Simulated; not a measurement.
# GaP: two normal modes frozen in

How does the energy of GaP (P6_3mc, No. 186; 4 atoms in the cell) change over two coordinates at once? A grid of runs gives the map.

Computed with an electronic-structure code (DFT PBEsol, scalar-relativistic, plane waves, PAW, unless a step's input says otherwise).

7 further runs of the same task are left out: 7 set aside as unsound or not needed.

**1. The structure to begin with**

The structure is hexagonal, space group P6_3mc (No. 186). Conventional cell: a = 3.842 Å, b = 3.842 Å, c = 6.333 Å, α = 90.00°, β = 90.00°, γ = 120.00°. Ga (site symmetry 3m) has 4 P at 2.36 to 2.37 Å as nearest neighbours. P (site symmetry 3m) has 4 Ga at 2.36 to 2.37 Å as nearest neighbours.

As a file:

```cif
data_structure
_symmetry_space_group_name_H-M 'P 1'
_symmetry_Int_Tables_number 1
_cell_length_a 3.8417
_cell_length_b 3.8417
_cell_length_c 6.3329
_cell_angle_alpha 90.000
_cell_angle_beta 90.000
_cell_angle_gamma 120.000
_cell_volume 80.94
loop_
_atom_site_label
_atom_site_type_symbol
_atom_site_fract_x
_atom_site_fract_y
_atom_site_fract_z
_atom_site_occupancy
Ga1 Ga 0.66667 0.33333 0.50005 1
Ga2 Ga 0.33333 0.66667 0.00005 1
P1 P 0.66667 0.33333 0.87395 1
P2 P 0.33333 0.66667 0.37395 1
```

The structure comes from the Materials Project (structure only).

**2. A first look at the start**

File input.yaml:

```yaml
crystal:
  lattice:
    - [3.8417188846, 0.0, 0.0]
    - [-1.9208594423, 3.3270261483, 0.0]
    - [0.0, 0.0, 6.33293273]
  atoms:
    - { symbol: Ga, position: [0.66666667, 0.33333333, 0.50005449] }
    - { symbol: Ga, position: [0.33333333, 0.66666667, 5.449e-05] }
    - { symbol: P, position: [0.66666667, 0.33333333, 0.87394551] }
    - { symbol: P, position: [0.33333333, 0.66666667, 0.37394551] }
basis:
  ecutwfc: 420
kpoints:
  mp_grid: { grid: [6, 6, 4] }
hamiltonian:
  xc: pbesol
  pseudopotentials: { kind: paw, paw: { folder: soft_1 } }
scf:
  occupations: { method: gaussian, width: 0.1 }
output:
  forces: true
  stress: true
  eigenvalues: true
```

Launch:

```
dft run input.yaml --threads 1 --pin off --max-ram 2048MiB --backend cpu --events-out ev --progress --plain --runs-dir out
```

Standard output, cut to the lines that bear on the results:

```text
Warning: <dir> the record states the generating functional pbe (its physics header spells it `PBE`), which answers neither for hamiltonian.xc's functional nor for the pbesol family's — results may be inconsistent (PPs are generated against a specific XC)
[...]
Warning: RAYON_NUM_THREADS=1 ignored (pool sized by the plan → 1); use --threads N
[...]
Pseudopotentials: kind: paw
Pseudopotential: Ga, paw, valence charge 13, recommended cutoff 420 eV (normal), <dir>
Pseudopotential: P, paw, valence charge 5, recommended cutoff 420 eV (normal), <dir>
Functional definition: PBEsol
[...]
Crystal: 4 atoms, lattice volume = 80.944 Å³
Basis set: ecut = 420 eV, 1581 PW (Γ), exchange–correlation on 54×54×90 points (8 copies of the dense FFT grid, shifted against one another)
Bands: 22, of which v1, the nominal top of the filled ones, is band 18 counted from 1 (17 counted from 0)
Symmetry: 12 space group operations
Space group: P63mc (ITA 186), of the structure as read, at distance tolerance 4.3e-5 Å
k-points: 21 of 144 (time reversal used)
[...]
SCF iter   1: F=—  HF=-8968.391742 eV  |F-HF|=—  |Δ(HF+E_count)|=         —  Δρ=4.49e-2  dr2=1.27e0  ethr=3.10e-3  ⟨swp⟩=6.3  Hψ=2380  notcnv=0
[...]
SCF iter   8: F=-8968.070512 eV  HF=-8968.070512 eV  |F-HF|=2.80e-8  |Δ(HF+E_count)|=   1.99e-6  Δρ=5.02e-6  dr2=2.40e-8  ethr=2.78e-10  ⟨swp⟩=8.1  Hψ=2411  notcnv=0
[...]
SCF converged after 8 iterations
Free energy (F): -8968.070512 eV
[...]
E sigma→0 (E₀):  -8968.070512 eV
Fermi energy:    7.726476 eV
[...]
--- Forces (eV/Å), atoms counted from 1 ---
  atom   1  Ga     0.00000000    -0.00000000    -0.00073865
  atom   2  Ga     0.00000000     0.00000000    -0.00073865
  atom   3  P      0.00000000     0.00000000     0.00073327
  atom   4  P     -0.00000000    -0.00000000     0.00073327
[...]
--- Stress (GPa, compression-positive) ---
       -0.474308      -0.000000       0.000000
        0.000000      -0.474308       0.000000
        0.000000       0.000000      -0.647366
  P = ⅓ Tr σ = -0.5320 GPa (-5.320 kbar)
--- Band table (eV; the first three rows and the last of 21) ---
  k-point 0: bands = ["-7.6564", "-7.5742", "-7.5687", "-7.5687", "-7.5542", "-7.5542", "-7.4840", "-7.4840", "-7.4636", "-7.4636", "-5.5455", "-3.4715", "0.2754", "5.8316", "5.8316", "6.9019", "7.0888", "7.0888", "8.3588", "8.8467", "10.6621", "10.6621"]
[...]
```

Run time: 7 s. Hardware: 1 thread of Arm Neoverse N1, shared host; peak memory 0.29 GiB.

The probe gives pressure -0.5 GPa, largest force 0.00 eV/Å, gap on this mesh 1.27 eV. The gap decides the next run's mesh: 9×9×4 points and a smearing of 0.02 eV.

**3. Full relaxation**

Edit input.yaml of step 2 so:

```diff
@@ -13,3 +13,3 @@
 kpoints:
-  mp_grid: { grid: [6, 6, 4] }
+  mp_grid: { grid: [9, 9, 4] }
 hamiltonian:
@@ -18,3 +18,3 @@
 scf:
-  occupations: { method: gaussian, width: 0.1 }
+  occupations: { method: gaussian, width: 0.02 }
 output:
@@ -23 +23,10 @@
   eigenvalues: true
+  write_density: true
+  write_potential: true
+  elf: true
+  volumetric_format: npy
+relax:
+  adjacent_minimum: "off"
+  f_tol: 0.005
+  max_steps: 80
+  cell: { stress_tol: 0.05 }
```

Launch:

```
dft run input.yaml --threads 1 --pin off --max-ram 2048MiB --backend cpu --events-out ev --progress --plain --runs-dir out
```

Standard output, cut to the lines that bear on the results:

```text
Warning: <dir> the record states the generating functional pbe (its physics header spells it `PBE`), which answers neither for hamiltonian.xc's functional nor for the pbesol family's — results may be inconsistent (PPs are generated against a specific XC)
[...]
Warning: RAYON_NUM_THREADS=1 ignored (pool sized by the plan → 1); use --threads N
[...]
[... 4 set-up lines as earlier in the session ...]
[...]
Crystal: 4 atoms, lattice volume = 80.944 Å³
Basis set: ecut = 420 eV, 1581 PW (Γ), exchange–correlation on 54×54×90 points (8 copies of the dense FFT grid, shifted against one another)
Bands: 22, of which v1, the nominal top of the filled ones, is band 18 counted from 1 (17 counted from 0)
[... 2 set-up lines as earlier in the session ...]
k-points: 36 of 324 (time reversal used)
[...]
  atom   3  P      0.00000000     0.00000000     0.00040393
  atom   4  P      0.00000000    -0.00000000     0.00040393
[...]
--- Stress (GPa, compression-positive) ---
        0.007958       0.000000       0.000000
        0.000000       0.007958       0.000000
        0.000000       0.000000      -0.009311
  P = ⅓ Tr σ = 0.0022 GPa (0.022 kbar)
--- Band table (eV; the first three rows and the last of 36) ---
[... band rows left out ...]
[...]
--- Relaxed structure (3 steps of the walk, 3 accepted, 1 SCFs on fresh bases) ---
  F+E_penalty+E_count = -8968.08872880 eV   max|allowed force component| = 4.038e-4 eV/Å   (the final SCF, on the basis selected at the relaxed cell)
  cell:  # Å, volume = 80.4030 Å³
    - [3.8331308374871744, -1.0946715175592431e-32, 0.0]
    - [-1.9165654187435872, 3.3195886812934137, -2.468784747410332e-35]
    - [0.0, 0.0, 6.318797003345835]
  atoms:
    - { symbol: Ga, position: [0.6666666666666666, 0.3333333333333333, 0.500060543069703] }
    - { symbol: Ga, position: [0.3333333333333333, 0.6666666666666666, 6.0543069702958174e-5] }
    - { symbol: P, position: [0.6666666666666666, 0.3333333333333333, 0.8739394569302971] }
    - { symbol: P, position: [0.3333333333333333, 0.6666666666666666, 0.37393945693029707] }
```

It took 58 s on 1 thread of Arm Neoverse N1, shared host; peak memory 0.34 GiB.

Relaxation path:

| step | energy from step 1 (eV/cell) | largest force component (eV/Å) | pressure (GPa) | volume (Å³) |
| --- | --- | --- | --- | --- |
| 1 | 0.0000 | 0.0020 | -0.56 | 80.94 |
| 2 | -0.0009 | 0.0006 | -0.16 | 80.56 |
| 3 | -0.0010 | 0.0004 | 0.00 | 80.40 |
| 4 | -0.0009 | 0.0004 | 0.00 | 80.40 |

Step 1 is the start. Step 4 repeats the geometry before it on a plane-wave basis chosen anew for that cell, so its energy need not be comparable with the rows above.

|  | before | after | change |
| --- | --- | --- | --- |
| a (Å) | 3.842 | 3.833 | -0.2 % |
| b (Å) | 3.842 | 3.833 | -0.2 % |
| c (Å) | 6.333 | 6.319 | -0.2 % |
| volume (Å³/atom) | 20.24 | 20.10 | -0.7 % |
| shortest distance (Å) | 2.357 | 2.352 | -0.2 % |
| space group (0.01 Å) | P6_3mc | P6_3mc | same |

The run keeps the 12 symmetry operations of the start, so it could not have lowered the symmetry.

Density in a lattice plane of the grid's cell (edges 3.83 and 6.32 Å, at 0.333 of the third edge), which holds Ga and P.

Values in e/Å³, 12 rows by 8 columns:
```
 0.30  0.19  0.21  0.40  0.73  0.34  0.49  0.64
 0.22  0.11  0.12  0.31  0.65  0.34  0.46  0.56
 0.11  0.05  0.06  0.17  0.45  0.74  0.68  0.33
 0.08  0.04  0.04  0.11  0.29  0.51  0.45  0.22
 0.12  0.08  0.08  0.17  0.59  3.54  2.16  0.37
 0.25  0.19  0.19  0.31  1.58 34.09 16.74  0.77
 0.30  0.30  0.30  0.33  0.62  3.52  2.14  0.45
 0.22  0.26  0.25  0.21  0.20  0.25  0.23  0.19
 0.11  0.15  0.14  0.10  0.07  0.05  0.06  0.08
 0.08  0.10  0.10  0.07  0.05  0.05  0.05  0.06
 0.12  0.14  0.14  0.12  0.14  0.16  0.15  0.13
 0.24  0.22  0.22  0.28  0.44  0.54  0.53  0.37
```
Columns run along the first of these edges and rows up along the second, over one cell in 8 and 12 even steps from the bottom left corner. Atoms in the plane (fractional): Ga at (0.67, 0.50), P at (0.67, 0.87).

ELF in the same plane.

Ten even steps from '0' (0.00) to '9' (0.90):
```
64234799633798
74335898200499
74225787100388
52113688645787
31002478999986
20001357898874
10001234444443
21111222212222
33333322000122
56666431010023
67777632000124
77777743211235
77777653222235
56666542222234
34554321000012
23433110000001
12222110000001
22222222333322
32222456666665
53223688877887
```
Columns run along the first of these edges and rows up along the second, over one cell in 14 and 20 even steps from the bottom left corner. Atoms in the plane (fractional): Ga at (0.67, 0.50), P at (0.67, 0.87).

Both are smooth fields of the valence electrons: close to the nuclei they are not physical.

Outside the cores ELF peaks at 0.91 on the P–Ga line, 0.9 Å from P.

**4. The zero of the map**

File input.yaml:

```yaml
crystal:
  lattice:
    - [3.8331308375, 0.0, 0.0]
    - [-1.9165654187, 3.3195886813, 0.0]
    - [0.0, 0.0, 6.3187970033]
  atoms:
    - { symbol: Ga, position: [0.6666666667, 0.3333333333, 0.5000605431] }
    - { symbol: Ga, position: [0.3333333333, 0.6666666667, 6.05431e-05] }
    - { symbol: P, position: [0.6666666667, 0.3333333333, 0.8739394569] }
    - { symbol: P, position: [0.3333333333, 0.6666666667, 0.3739394569] }
basis:
  ecutwfc: 420
kpoints:
  mp_grid: { grid: [9, 9, 4] }
hamiltonian:
  xc: pbesol
  pseudopotentials: { kind: paw, paw: { folder: soft_1 } }
scf:
  occupations: { method: gaussian, width: 0.05 }
output:
  forces: true
  stress: true
  eigenvalues: true
```

Launch:

```
dft run input.yaml --threads 1 --pin off --max-ram 2048MiB --backend cpu --events-out ev --progress --plain --runs-dir out
```

Standard output, cut to the lines that bear on the results:

```text
Warning: <dir> the record states the generating functional pbe (its physics header spells it `PBE`), which answers neither for hamiltonian.xc's functional nor for the pbesol family's — results may be inconsistent (PPs are generated against a specific XC)
[...]
Warning: RAYON_NUM_THREADS=1 ignored (pool sized by the plan → 1); use --threads N
[...]
[... 4 set-up lines as earlier in the session ...]
[...]
Crystal: 4 atoms, lattice volume = 80.403 Å³
Basis set: ecut = 420 eV, 1581 PW (Γ), exchange–correlation on 54×54×90 points (8 copies of the dense FFT grid, shifted against one another)
Bands: 22, of which v1, the nominal top of the filled ones, is band 18 counted from 1 (17 counted from 0)
[... 2 set-up lines as earlier in the session ...]
k-points: 36 of 324 (time reversal used)
[...]
SCF iter   1: F=—  HF=-8968.409486 eV  |F-HF|=—  |Δ(HF+E_count)|=         —  Δρ=4.50e-2  dr2=1.27e0  ethr=3.10e-3  ⟨swp⟩=6.9  Hψ=4202  notcnv=0
[...]
SCF iter   8: F=-8968.088729 eV  HF=-8968.088729 eV  |F-HF|=2.96e-8  |Δ(HF+E_count)|=   1.88e-6  Δρ=5.00e-6  dr2=2.38e-8  ethr=2.78e-10  ⟨swp⟩=8.2  Hψ=4034  notcnv=0
[...]
SCF converged after 8 iterations
Free energy (F): -8968.088729 eV
[...]
E sigma→0 (E₀):  -8968.088729 eV
Fermi energy:    7.816038 eV
[...]
--- Forces (eV/Å), atoms counted from 1 ---
  atom   1  Ga    -0.00000000     0.00000000    -0.00040965
  atom   2  Ga    -0.00000000     0.00000000    -0.00040965
  atom   3  P     -0.00000000    -0.00000000     0.00040317
  atom   4  P      0.00000000     0.00000000     0.00040317
[...]
--- Stress (GPa, compression-positive) ---
        0.008004      -0.000000       0.000000
       -0.000000       0.008004       0.000000
        0.000000       0.000000      -0.009293
  P = ⅓ Tr σ = 0.0022 GPa (0.022 kbar)
--- Band table (eV; the first three rows and the last of 36) ---
[... band rows left out ...]
[...]
```

Wall time 12 s (1 thread of Arm Neoverse N1, shared host); peak memory 0.31 GiB.

**5. Normal modes**

Edit input.yaml of step 4 so:

```diff
@@ -20,4 +20,8 @@
 output:
-  forces: true
-  stress: true
   eigenvalues: true
+phonons:
+  method: fd
+  supercell: [1, 1, 1]
+  amplitude: 0.02
+  eigenvectors: true
+  dielectric: false
```

Launch:

```
dft run input.yaml --threads 1 --pin off --max-ram 2048MiB --backend cpu --events-out ev --progress --plain --runs-dir out
```

Standard output, cut to the lines that bear on the results:

```text
Warning: <dir> the record states the generating functional pbe (its physics header spells it `PBE`), which answers neither for hamiltonian.xc's functional nor for the pbesol family's — results may be inconsistent (PPs are generated against a specific XC)
[...]
Warning: RAYON_NUM_THREADS=1 ignored (pool sized by the plan → 1); use --threads N
[...]
[... 4 set-up lines as earlier in the session ...]
[...]
Crystal: 4 atoms, lattice volume = 80.403 Å³
Basis set: ecut = 420 eV, 1581 PW (Γ), exchange–correlation on 54×54×90 points (8 copies of the dense FFT grid, shifted against one another)
Bands: 22, of which v1, the nominal top of the filled ones, is band 18 counted from 1 (17 counted from 0)
[... 1 set-up line as earlier in the session ...]
k-points: 36 of 324 (time reversal used)
[...]
E sigma→0 (E₀):  -8968.088729 eV
Fermi energy:    7.816051 eV
[...]
--- Forces (eV/Å), atoms counted from 1 ---
  atom   1  Ga    -0.00000000     0.00000000    -0.00040374
  atom   2  Ga     0.00000000    -0.00000000    -0.00040374
  atom   3  P     -0.00000000    -0.00000000     0.00040380
  atom   4  P      0.00000000     0.00000000     0.00040380
[...]
--- Band table (eV; the first three rows and the last of 36) ---
[... band rows left out ...]
[...]
--- Phonons: 4 displaced members + reference (amplitude 0.02 Å, Σ member SCF iterations 29) ---
  symmetry images taken by strict's conditions (phonons.symmetry_images: auto; settled by no image being taken that strict refuses)
  ASR residual: 3.662e-3 → 0.000e0 eV/Å²; symmetrization residual: 3.714e-3 eV/Å²
  largest component of a force at the reference: 4.0e-4 eV/Å
  ASR residual per site (eV/Å²): 3.66e-3 3.66e-3 3.64e-3 3.64e-3
  Γ frequencies (cm⁻¹): 0.00 0.00 0.00 74.42 74.42 228.43 349.31 349.31 354.73 357.91 357.91 366.27
  density of states and harmonic sums: on the 19×19×10 q-mesh, interpolated from the force constants of a 1×1×1 supercell (no non-analytic term)
  largest difference from the sums on the solved wave vectors: F 3.47e-1 eV, S 6.06e-4 and C_V 2.58e-4 eV/K
[...]
```

Run time: 2.1 min. Hardware: 1 thread of Arm Neoverse N1, shared host; peak memory 0.42 GiB.

Wavenumbers in cm⁻¹, from the file of eigenvectors (i: imaginary; no LO–TO term): 1: 0, 2: 0, 3: 0, 4: 74, 5: 74, 6: 228, 7: 349, 8: 349, 9: 355, 10: 358, 11: 358, 12: 366. Three modes near zero are the rigid translations.

**6. The grid**

The energy is mapped over two normal modes frozen in (zone-centre modes of the cell shown).

- amplitude of mode 4 (74 cm⁻¹), largest displacement: 7 values from −0.176 to 0.176 Å
- amplitude of mode 11 (358 cm⁻¹), largest displacement: 7 values from −0.119 to 0.119 Å

Nothing else is relaxed (the cell and all other modes fixed). Energies count from the relaxed high-symmetry cell. Points are written as (first, second).

Displacement patterns for an amplitude of 1 (Å):

| atom | x1 | y1 | z1 | x2 | y2 | z2 |
| --- | --- | --- | --- | --- | --- | --- |
| Ga1 | 1.000 | 0.000 | 0.000 | 0.000 | -0.444 | 0.000 |
| Ga2 | -1.000 | 0.000 | 0.000 | 0.000 | -0.444 | 0.000 |
| P3 | -0.910 | 0.000 | 0.000 | 0.000 | 1.000 | 0.000 |
| P4 | 0.910 | 0.000 | 0.000 | 0.000 | 1.000 | 0.000 |

Of the runs on the grid, 8 are shown in the steps below; the others differ only in the two coordinates.

**7. Point (−0.059 Å, −0.040 Å)**

File input.yaml:

```yaml
crystal:
  lattice:
    - [3.8331308375, 0.0, 0.0]
    - [-1.9165654187, 3.3195886813, 0.0]
    - [0.0, 0.0, 6.3187970033]
  atoms:
    - { symbol: Ga, position: [0.6540092182, 0.3386461414, 0.5000605431] }
    - { symbol: Ga, position: [0.3513035898, 0.6719794747, 6.05431e-05] }
    - { symbol: P, position: [0.6746233294, 0.3213740204, 0.8739394569] }
    - { symbol: P, position: [0.3134173576, 0.6547073537, 0.3739394569] }
basis:
  ecutwfc: 420
kpoints:
  mp_grid: { grid: [9, 9, 4] }
hamiltonian:
  xc: pbesol
  pseudopotentials: { kind: paw, paw: { folder: soft_1 } }
scf:
  occupations: { method: gaussian, width: 0.05 }
output:
  forces: true
  stress: true
  eigenvalues: true
```

Launch:

```
dft run input.yaml --threads 1 --pin off --max-ram 2048MiB --backend cpu --events-out ev --progress --plain --runs-dir out
```

Standard output, cut to the lines that bear on the results:

```text
Warning: <dir> the record states the generating functional pbe (its physics header spells it `PBE`), which answers neither for hamiltonian.xc's functional nor for the pbesol family's — results may be inconsistent (PPs are generated against a specific XC)
[...]
Warning: RAYON_NUM_THREADS=1 ignored (pool sized by the plan → 1); use --threads N
[...]
[... 4 set-up lines as earlier in the session ...]
[...]
Crystal: 4 atoms, lattice volume = 80.403 Å³
Basis set: ecut = 420 eV, 1581 PW (Γ), exchange–correlation on 54×54×90 points (8 copies of the dense FFT grid, shifted against one another)
Bands: 22, of which v1, the nominal top of the filled ones, is band 18 counted from 1 (17 counted from 0)
Symmetry: 1 space group operations
Space group: P1 (ITA 1), of the structure as read, at distance tolerance 4.3e-5 Å
k-points: 163 of 324 (time reversal used)
[...]
SCF iter   1: F=—  HF=-8968.370861 eV  |F-HF|=—  |Δ(HF+E_count)|=         —  Δρ=4.50e-2  dr2=1.27e0  ethr=3.10e-3  ⟨swp⟩=7.0  Hψ=19172  notcnv=0
[...]
SCF iter   8: F=-8968.048730 eV  HF=-8968.048730 eV  |F-HF|=1.41e-8  |Δ(HF+E_count)|=   1.87e-6  Δρ=6.06e-6  dr2=2.94e-8  ethr=2.78e-10  ⟨swp⟩=8.2  Hψ=18363  notcnv=0
[...]
SCF converged after 8 iterations
Free energy (F): -8968.048730 eV
[...]
E sigma→0 (E₀):  -8968.048730 eV
Fermi energy:    7.857206 eV
[...]
--- Forces (eV/Å), atoms counted from 1 ---
  atom   1  Ga     0.08659243    -0.54433162     0.04121507
  atom   2  Ga    -0.08215540    -0.61650430     0.04408400
  atom   3  P     -0.03684680     0.62187604    -0.04408740
  atom   4  P      0.03240894     0.53895746    -0.04122434
[...]
--- Stress (GPa, compression-positive) ---
        0.065811       0.130871       0.031364
        0.130871       0.268463      -1.193336
        0.031364      -1.193336      -0.108583
  P = ⅓ Tr σ = 0.0752 GPa (0.752 kbar)
--- Band table (eV; the first three rows and the last of 163) ---
[... band rows left out ...]
[...]
```

Run time: 51 s. Hardware: 1 thread of Arm Neoverse N1, shared host; peak memory 0.47 GiB.

That is 40 meV from the zero.

**8. Grid point (−0.176 Å, −0.119 Å)**

File input.yaml:

```yaml
crystal:
  lattice:
    - [3.8331308375, 0.0, 0.0]
    - [-1.9165654187, 3.3195886813, 0.0]
    - [0.0, 0.0, 6.3187970033]
  atoms:
    - { symbol: Ga, position: [0.6287137185, 0.349258375, 0.5000605431] }
    - { symbol: Ga, position: [0.3872113231, 0.6825917084, 6.05431e-05] }
    - { symbol: P, position: [0.6905279753, 0.2974855186, 0.8739394569] }
    - { symbol: P, position: [0.2736242099, 0.6308188519, 0.3739394569] }
basis:
  ecutwfc: 420
kpoints:
  mp_grid: { grid: [9, 9, 4] }
hamiltonian:
  xc: pbesol
  pseudopotentials: { kind: paw, paw: { folder: soft_1 } }
scf:
  occupations: { method: gaussian, width: 0.05 }
output:
  forces: true
  stress: true
  eigenvalues: true
```

Launch:

```
dft run input.yaml --threads 1 --pin off --max-ram 2048MiB --backend cpu --events-out ev --progress --plain --runs-dir out
```

Standard output, cut to the lines that bear on the results:

```text
Warning: <dir> the record states the generating functional pbe (its physics header spells it `PBE`), which answers neither for hamiltonian.xc's functional nor for the pbesol family's — results may be inconsistent (PPs are generated against a specific XC)
[...]
Warning: RAYON_NUM_THREADS=1 ignored (pool sized by the plan → 1); use --threads N
[...]
[... 4 set-up lines as earlier in the session ...]
[...]
Crystal: 4 atoms, lattice volume = 80.403 Å³
Basis set: ecut = 420 eV, 1581 PW (Γ), exchange–correlation on 54×54×90 points (8 copies of the dense FFT grid, shifted against one another)
Bands: 22, of which v1, the nominal top of the filled ones, is band 18 counted from 1 (17 counted from 0)
[... 2 set-up lines as earlier in the session ...]
k-points: 163 of 324 (time reversal used)
[...]
SCF iter   1: F=—  HF=-8968.057484 eV  |F-HF|=—  |Δ(HF+E_count)|=         —  Δρ=4.48e-2  dr2=1.29e0  ethr=3.10e-3  ⟨swp⟩=7.0  Hψ=19278  notcnv=0
[...]
SCF iter   9: F=-8967.723679 eV  HF=-8967.723679 eV  |F-HF|=1.61e-8  |Δ(HF+E_count)|=   4.46e-7  Δρ=4.82e-6  dr2=1.83e-8  ethr=2.78e-10  ⟨swp⟩=4.0  Hψ=16984  notcnv=0
[...]
SCF converged after 9 iterations
Free energy (F): -8967.723679 eV
[...]
E sigma→0 (E₀):  -8967.723679 eV
Fermi energy:    7.935387 eV
[...]
--- Forces (eV/Å), atoms counted from 1 ---
  atom   1  Ga     0.29474991    -1.43555654     0.33605532
  atom   2  Ga    -0.24978986    -2.10076357     0.41321828
  atom   3  P     -0.14284235     2.14606911    -0.41317335
  atom   4  P      0.09788556     1.39024369    -0.33608989
[...]
--- Stress (GPa, compression-positive) ---
        0.486772       0.382296       0.278774
        0.382296       2.365380      -3.679669
        0.278774      -3.679669      -0.724625
  P = ⅓ Tr σ = 0.7092 GPa (7.092 kbar)
--- Band table (eV; the first three rows and the last of 163) ---
[... band rows left out ...]
[...]
```

Wall time 66 s (1 thread of Arm Neoverse N1, shared host); peak memory 0.47 GiB.

On the map this point reads 365 meV.

[end of part 1 of 2]
